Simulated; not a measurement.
**TaO3: tests of the settings**

Aim, for TaO3: sweep the fraction of exact exchange in HSE06.

Computed with an electronic-structure code (DFT PBE, scalar-relativistic, plane waves, PAW for the base; runs at other levels say so in their headings and inputs, unless a step's input says otherwise).

1 further run of the same task is left out (set aside as unsound or not needed).

### Step 1. Starting point

It takes space group Pm-3m (No. 221, cubic). The conventional cell has a = 3.960 Å, b = 3.960 Å, c = 3.960 Å, α = 90.00°, β = 90.00°, γ = 90.00°. Ta (site symmetry m-3m) has 6 O at 1.98 Å as nearest neighbours. O (site symmetry 4/mmm) is surrounded by 2 Ta at 1.98 Å.

As a file:

```cif
data_structure
_symmetry_space_group_name_H-M 'P 1'
_symmetry_Int_Tables_number 1
_cell_length_a 3.9603
_cell_length_b 3.9603
_cell_length_c 3.9603
_cell_angle_alpha 90.000
_cell_angle_beta 90.000
_cell_angle_gamma 90.000
_cell_volume 62.12
loop_
_atom_site_label
_atom_site_type_symbol
_atom_site_fract_x
_atom_site_fract_y
_atom_site_fract_z
_atom_site_occupancy
Ta1 Ta 0.50000 0.50000 0.50000 1
O1 O 0.00000 0.50000 0.50000 1
O2 O 0.50000 0.50000 0.00000 1
O3 O 0.50000 0.00000 0.50000 1
```

The structure comes from the Materials Project (structure only); it is used as listed.

### Step 2. The base run, which the others are set against

Input file input.yaml:

```yaml
crystal:
  lattice:
    - [3.96034437, 0.0, 0.0]
    - [0.0, 3.96034437, 0.0]
    - [0.0, 0.0, 3.96034437]
  atoms:
    - { symbol: Ta, position: [0.5, 0.5, 0.5] }
    - { symbol: O, position: [0.0, 0.5, 0.5], spin: 0.36 }
    - { symbol: O, position: [0.5, 0.5, 0.0], spin: 0.36 }
    - { symbol: O, position: [0.5, 0.0, 0.5], spin: 0.36 }
basis:
  ecutwfc: 420
kpoints:
  mp_grid: { grid: [10, 10, 10] }
hamiltonian:
  xc: pbe
scf:
  occupations: { method: gaussian, width: 0.1 }
output:
  forces: true
  stress: true
  eigenvalues: true
  populations: true
magnetization:
  spin_polarized: true
```


### Step 3. Fraction of exact exchange in HSE06 set to 0.05

Input file input.yaml:

```yaml
crystal:
  lattice:
    - [3.96034437, 0.0, 0.0]
    - [0.0, 3.96034437, 0.0]
    - [0.0, 0.0, 3.96034437]
  atoms:
    - { symbol: Ta, position: [0.5, 0.5, 0.5] }
    - { symbol: O, position: [0.0, 0.5, 0.5], spin: 0.35 }
    - { symbol: O, position: [0.5, 0.5, 0.0], spin: 0.35 }
    - { symbol: O, position: [0.5, 0.0, 0.5], spin: 0.35 }
basis:
  ecutwfc: 420
kpoints:
  mp_grid: { grid: [6, 6, 6] }
hamiltonian:
  xc: { preset: hse06, exx: 0.05 }
scf:
  occupations: { method: gaussian, width: 0.1 }
output:
  forces: true
  stress: true
  eigenvalues: true
  populations: true
magnetization:
  spin_polarized: true
```

Started as:

```
> dft run input.yaml --threads 1 --pin off --max-ram 2560MiB --backend cpu --events-out ev --progress --plain --runs-dir out
```

Standard output:

```text
Warning: output.stress: scf.convergence.dr2_threshold = 1e-7 eV (the SCF's general default) is looser than the 4e-10 eV advised for a printed stress (1e-10 eV for each atom of the cell: 4). What an SCF threshold leaves in a stress goes as its square root, and in the free energy as the threshold itself, and one threshold admits the most on a small cell: of the crystals measured, under no hybrid functional and no lock of the moments, on runs that ended without the residual-converged pass, on stresses that held no estimate of that error, the worst erred by over 100 MPa in a component at 1e-7 eV an atom and by under 5 at 1e-10. Set scf.convergence.dr2_threshold to 4e-10 eV or tighter. The threshold is an SCF's pass mark: one that does not reach it within its budget of iterations ends unconverged, or closes short of it on a stop that the run arms, and scf.convergence.dr2_threshold's page says what that costs each kind of run
Warning: output.stress: scf.exx.energy_threshold = 1e-6 eV is looser than the 4e-8 eV advised for a stress under a hybrid functional (1e-8 eV for each atom of the cell: 4). Every SCF of the exchange loop can meet its threshold on dr2 while the loop round them stops early: no threshold on dr2 bounds what that leaves in the stress. Set scf.exx.energy_threshold to 4e-8 eV or tighter. The threshold is the loop's pass mark: a loop that does not reach it within its budget of cycles ends unconverged, and scf.exx.energy_threshold's page has the law
Warning: RAYON_NUM_THREADS=1 ignored (pool sized by the plan → 1); use --threads N
Engine: dft, x86_64-unknown-linux-gnu
Pseudopotentials: kind: paw
Pseudopotential: Ta, paw, valence charge 13, recommended cutoff 420 eV (normal), Ta.paw
Pseudopotential: O, paw, valence charge 6, recommended cutoff 420 eV (normal), O.paw
Functional definition: unnamed
  parameter a_1 = 0.05
  parameter omega_1 = 0.20786987370883472/angstrom
  exchange = pbe_x + (-a_1)*pbe_x_sr(omega_1) + a_1*exact_x_sr(omega_1)
  correlation = pbe_c
Crystal: 4 atoms, lattice volume = 62.115 Å³
Basis set: ecut = 420 eV, 1213 PW (Γ), exchange–correlation on 54×54×54 points (8 copies of the dense FFT grid, shifted against one another)
Bands: 21, of which v1, the nominal top of the filled ones, is band 16 counted from 1 (15 counted from 0)
Symmetry: 48 space group operations
Space group: Pm-3m (ITA 221), of the structure as read, at distance tolerance 4.0e-5 Å
Magnetic group: BNS 221.92 (UNI 1594), of the structure as read, at distance tolerance 4.0e-5 Å
k-points: 20 of 216
Non-local potential: Ta, projectors of the file, l = 0: 3, l = 1: 2, l = 2: 2, l = 3: 1
Non-local potential: O, projectors of the file, l = 0: 2, l = 1: 2, l = 2: 1
PAW form: soft (Blöchl's): semilocal exchange-correlation on the pseudo side does not see the compensation charge
PAW frozen core: Ta, regenerated for the run's functional, and the local potential with it (the file was generated under x = pbe(κ = 0.804, μ = 0.2195149727645171), c = pbe(β = 0.06672455060314922))
PAW frozen core: O, regenerated for the run's functional, and the local potential with it (the file was generated under x = pbe(κ = 0.804, μ = 0.2195149727645171), c = pbe(β = 0.06672455060314922))
PAW one-centre angular grid: Ta, 590 points (default); XC on 64 Gauss nodes
PAW one-centre angular grid: O, 110 points (default); XC on 96 Gauss nodes
Initial density: superposition of atomic densities (chi_scale 0.1, normalization cell, long waves kept (reshape's long-wave potential 0.00 eV rms))
Starting moments: Σ|m| = 1.05 μB on 3 of 4 sites
Initial wavefunctions: pseudopotential atomic-orbital guess
Functional: x = pbe(κ = 0.804, μ = 0.2195149727645171), c = pbe(β = 0.06672455060314922), warm-up for x = pbe(κ = 0.804, μ = 0.2195149727645171) + 0.05 (exact − pbe) at short range (hse, ω = 0.20786987370883472 Å⁻¹), c = pbe(β = 0.06672455060314922)
iter 1 solved again at ethr=4.70e-3 eV; its pass at ethr=1.00e-1 eV (dr2=1.46e0 eV) is discarded
SCF iter   1: F=—  HF=-11636.465496 eV  |F-HF|=—  |Δ(HF+E_count)|=         —  Δρ=3.38e-2 (↑2.40e-2 ↓3.38e-2)  dr2=1.46e0  dr2_m=3.85e-2  M=0.731 μB ∫|m|=0.869 μB  β_m=0.30  ethr=4.70e-3  ⟨swp⟩=3.8  Hψ=4263  notcnv=0
preconditioner: auto → Kerker (q_TF=auto, 2.430 Å⁻¹)  [metal: Δε(μ)=0.036 eV  Ē_g=12.368 eV  σ=0.100 eV  W_gap=0.20  n_scr=18 (ndim 8)  ℏωp=22.6 eV  f_vac=0.131  D(μ)=2.92/eV (n_scr^D=26)]
spin=Collinear: Kerker preconditioning applied to the charge; magnetization (m = ρ↑ − ρ↓) channel mixes plain (no charge-response kernel on spin).
SCF iter   2: F=—  HF=-11636.303667 eV  |F-HF|=—  |Δ(HF+E_count)|=   1.62e-1  Δρ=2.43e-2 (↑1.74e-2 ↓2.43e-2)  dr2=7.68e-1  dr2_m=2.03e-2  M=0.713 μB ∫|m|=0.862 μB  β_m=0.30  ethr=4.70e-3  ⟨swp⟩=2.2  Hψ=1669  notcnv=0
SCF iter   3: F=—  HF=-11636.157103 eV  |F-HF|=—  |Δ(HF+E_count)|=   1.47e-1  Δρ=1.04e-2 (↑9.11e-3 ↓1.04e-2)  dr2=1.89e-1  dr2_m=1.18e-2  M=0.685 μB ∫|m|=0.833 μB  β_m=0.30  ethr=2.48e-3  ⟨swp⟩=3.8  Hψ=1814  notcnv=0  defer=12
SCF iter   4: F=—  HF=-11636.124164 eV  |F-HF|=—  |Δ(HF+E_count)|=   3.29e-2  Δρ=5.08e-3 (↑5.08e-3 ↓4.19e-3)  dr2=3.61e-2  dr2_m=6.16e-3  M=0.688 μB ∫|m|=0.832 μB  β_m=0.30  ethr=6.11e-4  ⟨swp⟩=3.6  Hψ=1765  notcnv=0  defer=12
SCF iter   5: F=—  HF=-11636.126667 eV  |F-HF|=—  |Δ(HF+E_count)|=   2.50e-3  Δρ=4.36e-3 (↑4.36e-3 ↓3.01e-3)  dr2=2.29e-2  dr2_m=3.27e-3  M=0.683 μB ∫|m|=0.830 μB  β_m=0.30  ethr=1.17e-4  ⟨swp⟩=2.1  Hψ=1488  notcnv=0  defer=3
iter 6 solved again at ethr=6.83e-6 eV; its pass at ethr=7.40e-5 eV (dr2=2.12e-3 eV) is discarded
SCF iter   6: F=—  HF=-11636.138392 eV  |F-HF|=—  |Δ(HF+E_count)|=   1.17e-2  Δρ=2.72e-3 (↑1.47e-3 ↓2.72e-3)  dr2=2.09e-3  dr2_m=1.75e-3  M=0.676 μB ∫|m|=0.822 μB  β_m=0.30  ethr=6.83e-6  ⟨swp⟩=2.5  Hψ=3103  notcnv=0
SCF iter   7: F=—  HF=-11636.141184 eV  |F-HF|=—  |Δ(HF+E_count)|=   2.79e-3  Δρ=1.95e-3 (↑1.24e-3 ↓1.95e-3)  dr2=1.26e-3  dr2_m=9.49e-4  M=0.673 μB ∫|m|=0.820 μB  β_m=0.30  ethr=6.74e-6  ⟨swp⟩=2.0  Hψ=1472  notcnv=0
SCF iter   8: F=—  HF=-11636.146116 eV  |F-HF|=—  |Δ(HF+E_count)|=   4.93e-3  Δρ=1.11e-3 (↑1.11e-3 ↓8.52e-4)  dr2=5.35e-5  dr2_m=5.25e-4  M=0.671 μB ∫|m|=0.818 μB  β_m=0.30  ethr=4.06e-6  ⟨swp⟩=3.3  Hψ=1784  notcnv=0  defer=1
[... 1 line left out ...]
spin-set hold released at iteration 8 (site moments contracting): the magnetisation degrees of freedom join the quasi-Newton model from the next iteration; the mixer history was flushed
[... 27 lines left out ...]
SCF 1 converged in 35 iterations: F = -11636.146966 eV  dr2 = 4.78e-11
Initial density: handed on by an earlier stage of this run
Starting moments: Σ|m| = 1.05 μB on 3 of 4 sites; this step starts from the density that it was given
Initial wavefunctions: those handed on with the density
Functional: x = pbe(κ = 0.804, μ = 0.2195149727645171) + 0.05 (exact − pbe) at short range (hse, ω = 0.20786987370883472 Å⁻¹), c = pbe(β = 0.06672455060314922)
Exchange kernel: α = 0.0500, screened, ω = 0.2079 Å⁻¹, Wigner–Seitz truncation, v(0) = 1046.7513 eV·Å³, q-mesh 6×6×6, nearest image of the exchange supercell L = 23.76 Å, pair-density grid 20×20×20, without the augmentation charges, whose exchange is taken in its separable form by FFT convolution over the k-point mesh (sized by the pseudopotential files, 27×27×27 at the most), smooth part of the exact exchange by density-matrix convolution
Frozen-core exchange: fock
[... 2 lines left out ...]
preconditioner: auto → none  [metal: Δε(μ)=0.016 eV  Ē_g=12.674 eV  σ=0.100 eV  W_gap=0.09  n_scr=18 (ndim 8)  ℏωp=22.6 eV  f_vac=0.217  D(μ)=2.74/eV (n_scr^D=26)]
[... 3 lines left out ...]
SCF iter   5: F=—  HF=-11635.951963 eV  |F-HF|=—  |Δ(HF+E_count)|=   7.35e-3  Δρ=2.75e-3 (↑2.75e-3 ↓1.91e-3)  dr2=8.05e-4  dr2_m=3.06e-3  M=0.978 μB ∫|m|=1.188 μB  β_m=0.41  ethr=5.61e-7  ⟨swp⟩=4.4  Hψ=2289  notcnv=0
SCF iter   6: F=—  HF=-11635.940178 eV  |F-HF|=—  |Δ(HF+E_count)|=   1.18e-2  Δρ=7.18e-3 (↑7.18e-3 ↓6.55e-3)  dr2=4.17e-4  dr2_m=2.68e-2  M=1.000 μB ∫|m|=1.346 μB  β_m=0.44  ethr=5.61e-7  ⟨swp⟩=5.0  Hψ=3073  notcnv=0  recentre
SCF iter   7: F=—  HF=-11635.954172 eV  |F-HF|=—  |Δ(HF+E_count)|=   1.40e-2  Δρ=8.87e-4 (↑8.87e-4 ↓7.55e-4)  dr2=1.77e-5  dr2_m=3.83e-4  M=0.998 μB ∫|m|=1.240 μB  β_m=0.48  ethr=5.61e-7  ⟨swp⟩=5.0  Hψ=2800  notcnv=0
SCF iter   8: F=—  HF=-11635.954292 eV  |F-HF|=—  |Δ(HF+E_count)|=   1.21e-4  Δρ=6.46e-4 (↑6.46e-4 ↓5.46e-4)  dr2=9.61e-6  dr2_m=2.01e-4  M=1.000 μB ∫|m|=1.263 μB  β_m=0.61  ethr=4.61e-8  ⟨swp⟩=5.0  Hψ=2817  notcnv=0
SCF iter   9: F=—  HF=-11635.954378 eV  |F-HF|=—  |Δ(HF+E_count)|=   8.57e-5  Δρ=3.30e-4 (↑3.30e-4 ↓2.75e-4)  dr2=2.85e-6  dr2_m=5.20e-5  M=1.000 μB ∫|m|=1.261 μB  β_m=0.76  ethr=2.57e-8  ⟨swp⟩=3.4  Hψ=1903  notcnv=0  defer=1
SCF iter  10: F=-11635.954407 eV  HF=-11635.954405 eV  |F-HF|=1.41e-6  |Δ(HF+E_count)|=   2.76e-5  Δρ=8.44e-5 (↑7.56e-5 ↓8.44e-5)  dr2=2.37e-7  dr2_m=3.62e-6  M=1.000 μB ∫|m|=1.258 μB  ethr=8.05e-9  ⟨swp⟩=3.9  Hψ=2131  notcnv=0  defer=1
SCF 2 stopped early in 10 iterations: F = -11635.954407 eV  dr2 = 2.37e-7
hybrid outer 1: dexx = +1.431e-2 eV, tail = 1.39e-5 eV
Exchange kernel: α = 0.0500, screened, ω = 0.2079 Å⁻¹, Wigner–Seitz truncation, v(0) = 1046.7513 eV·Å³, q-mesh 6×6×6, nearest image of the exchange supercell L = 23.76 Å, pair-density grid 20×20×20, without the augmentation charges, whose exchange is taken in its separable form by FFT convolution over the k-point mesh (sized by the pseudopotential files, 27×27×27 at the most), smooth part of the exact exchange by density-matrix convolution
Frozen-core exchange: fock
SCF iter   1: F=—  HF=-11635.954534 eV  |F-HF|=—  |Δ(HF+E_count)|=         —  Δρ=4.23e-5 (↑4.23e-5 ↓3.38e-5)  dr2=5.08e-8  dr2_m=8.23e-7  M=0.999 μB ∫|m|=1.257 μB  β_m=0.30  ethr=2.23e-7  ⟨swp⟩=3.7  Hψ=1887  notcnv=0
preconditioner: auto → none  [metal: Δε(μ)=0.028 eV  Ē_g=12.674 eV  σ=0.100 eV  W_gap=0.15  n_scr=18 (ndim 8)  ℏωp=22.6 eV  f_vac=0.218  D(μ)=2.08/eV (n_scr^D=18)]
SCF iter   2: F=—  HF=-11635.954534 eV  |F-HF|=—  |Δ(HF+E_count)|=   2.66e-7  Δρ=2.63e-5 (↑2.63e-5 ↓2.57e-5)  dr2=2.49e-9  dr2_m=3.84e-7  M=0.999 μB ∫|m|=1.257 μB  β_m=0.57  ethr=1.54e-10  ⟨swp⟩=4.2  Hψ=2269  notcnv=0  defer=2
SCF iter   3: F=—  HF=-11635.954535 eV  |F-HF|=—  |Δ(HF+E_count)|=   2.09e-7  Δρ=1.52e-5 (↑1.52e-5 ↓3.73e-6)  dr2=1.38e-7  dr2_m=3.84e-8  M=0.999 μB ∫|m|=1.257 μB  β_m=0.47  ethr=7.91e-12  ⟨swp⟩=5.1  Hψ=2734  notcnv=0  defer=1
SCF iter   4: F=-11635.954535 eV  HF=-11635.954535 eV  |F-HF|=3.72e-9  |Δ(HF+E_count)|=   2.40e-8  Δρ=3.81e-6 (↑3.75e-6 ↓3.81e-6)  dr2=3.47e-10  dr2_m=8.06e-9  M=0.999 μB ∫|m|=1.257 μB  ethr=7.91e-12  ⟨swp⟩=5.0  Hψ=2535  notcnv=0  defer=1
SCF 3 converged in 4 iterations: F = -11635.954535 eV  dr2 = 3.47e-10
  Residual-converged pass: ⟨swp⟩=2.0  Hψ=1026  notcnv=0  max |occ|·‖R‖ = 2.4e-6 eV (tolerance 2.4e-6 eV)  dr2=3.46e-10  dr2_m=8.07e-9  dr2_onsite=1.23e-9  max |Δocc| = 3.0e-13
hybrid outer 2: dexx = +4.050e-8 eV, tail = 1.94e-8 eV, Δε = 1.69e-3 eV (about 1.16e-4 eV left of the loop's levels)
this state was not tested for a lower state beside it, because the functional holds exact exchange (a hybrid, or Hartree-Fock), whose exchange loop this test does not read (fock_operator); the stability check (scf.self_checks: high) cannot read this state: a pseudopotential is PAW: the check reads norm-conserving sets alone
hybrid SCF converged: 2 outer / 14 inner (+35 warm-up), last move |dexx| = 4.05e-8 eV, tail = 1.94e-8 eV
Magnetization: 0.9995 μB (15.9997 up, 15.0003 down)
Absolute magnetization: 1.2569 μB (∫|ρ↑−ρ↓|, with the PAW one-centre terms)
Spin contamination: 0.0109 ħ² per cell (⟨S²⟩ above its minimum at these occupations)
Per-site moments (μB) at R_I (Å): [(-0.05159230925738363, 0.8168210263125001), (0.3361716863183431, 0.8168210263125001), (0.33617168631834315, 0.8168210263125001), (0.33617168631834343, 0.8168210263125001)]
Free energy (F): -11635.954535 eV
Frozen-core exchange: fock
Harris-Foulkes:  -11635.954534 eV  (|F-HF|=3.72e-9)
Internal energy: -11635.944153 eV  (E = F + TS)
E sigma→0 (E₀):  -11635.949344 eV
Entropy (-TS):   -0.010382 eV (-2.595 meV/atom)
Fermi energy:    3.854687 eV
--- Per-component energies (eV) ---
  E_band       = -361.614591
  E_kinetic    = 880.988348
  E_local      = -2570.870536  (includes V_loc(G=0)·N_el)
  E_nonlocal   = 158.260056
  E_hartree    = 941.026686
  E_xc         = -418.142433
  E_vxc        = -460.905990  (∫ρ·V_xc dr)
  E_exx        = -18.483154  (= α·E_x^exact, valence–valence)
  E_paw        = -8868.858013  (= ΣΔE_a)
  E_vpaw       = -214.181461  (= ΣTr[D̂ρ^β])
  E_aug_tail   = 0.007231  (compensation charges beyond the density's cutoff)
  E_ewald      = -1739.173883
  E_core_change = -0.698454  (= ΣΔE_core)
  E_smearing   = -0.010382  (= −TS)
  E_closure    = 0.000000  (closes the sum)
  Σ components = -11635.954535   (vs F -11635.954535, Δ=0.00e0)
--- Forces (eV/Å), atoms counted from 1 ---
  atom   1  Ta     0.00000000    -0.00000000    -0.00000000
  atom   2  O      0.00000000     0.00000000     0.00000000
  atom   3  O      0.00000000     0.00000000     0.00000000
  atom   4  O      0.00000000    -0.00000000     0.00000000
  max |Σ_I F_I| component: 1.42e-28 eV/Å
--- Stress (GPa, compression-positive) ---
       -1.624302      -0.000000       0.000000
        0.000000      -1.624302       0.000000
        0.000000       0.000000      -1.624302
  P = ⅓ Tr σ = -1.6243 GPa (-16.243 kbar)
--- Band table (eV; the first three rows and the last of 40) ---
  k-point 0 ↑: bands = ["-63.9028", "-30.1289", "-30.1289", "-30.1289", "-14.1661", "-13.5066", "-13.5066", "1.3428", "1.3428", "1.3428", "2.7371", "2.7371", "2.7371", "3.0506", "3.0506", "3.0506", "7.1418", "7.1418", "7.1418", "10.9012", "11.4818"]
  k-point 1 ↑: bands = ["-63.9027", "-30.1556", "-30.1277", "-30.1277", "-14.0665", "-13.5028", "-13.3308", "0.7486", "1.3369", "1.3369", "2.3908", "2.4355", "2.4355", "2.6801", "2.9844", "2.9844", "7.1578", "7.8088", "7.8088", "11.2875", "11.4890"]
  k-point 2 ↑: bands = ["-63.9025", "-30.2082", "-30.1255", "-30.1255", "-13.9598", "-13.4953", "-12.8276", "-0.8135", "1.3036", "1.3036", "1.8686", "1.9230", "1.9230", "2.5698", "2.9686", "2.9686", "7.1900", "9.0249", "9.0249", "11.5027", "12.2173"]
  k-point 19 ↓: bands = ["-63.9567", "-30.2948", "-30.2948", "-30.2948", "-11.8293", "-11.8293", "-11.8293", "-1.4560", "-1.4560", "-1.3671", "0.1008", "0.1008", "0.1008", "4.6816", "4.6816", "4.6816", "11.3035", "11.3035", "11.3035", "13.7212", "17.5459"]
--- Löwdin populations: 4 sites ---
  site symbol       q [e]    m [muB]
     0     Ta     11.1827    -0.1644
     1      O      6.5624     0.3909
     2      O      6.5624     0.3909
     3      O      6.5624     0.3909
  spilling = 0.004193 (of n_electrons = 31.000000)
```

It took 57 s on 1 thread of AMD EPYC 9R45 (Zen 5), shared host; peak memory 2.2 GiB.

Read-out: -2908.9873 eV/atom at zero smearing, pressure -1.62 GPa and no gap on the mesh. Site moments in spheres: Ta -0.05, O +0.34 (×3) μB; cell moment 1.00 μB. The log warns that the count of filled bands differs between k-points; that the state wasn't tested for a lower one.

(Continued in part 2 of 4.)
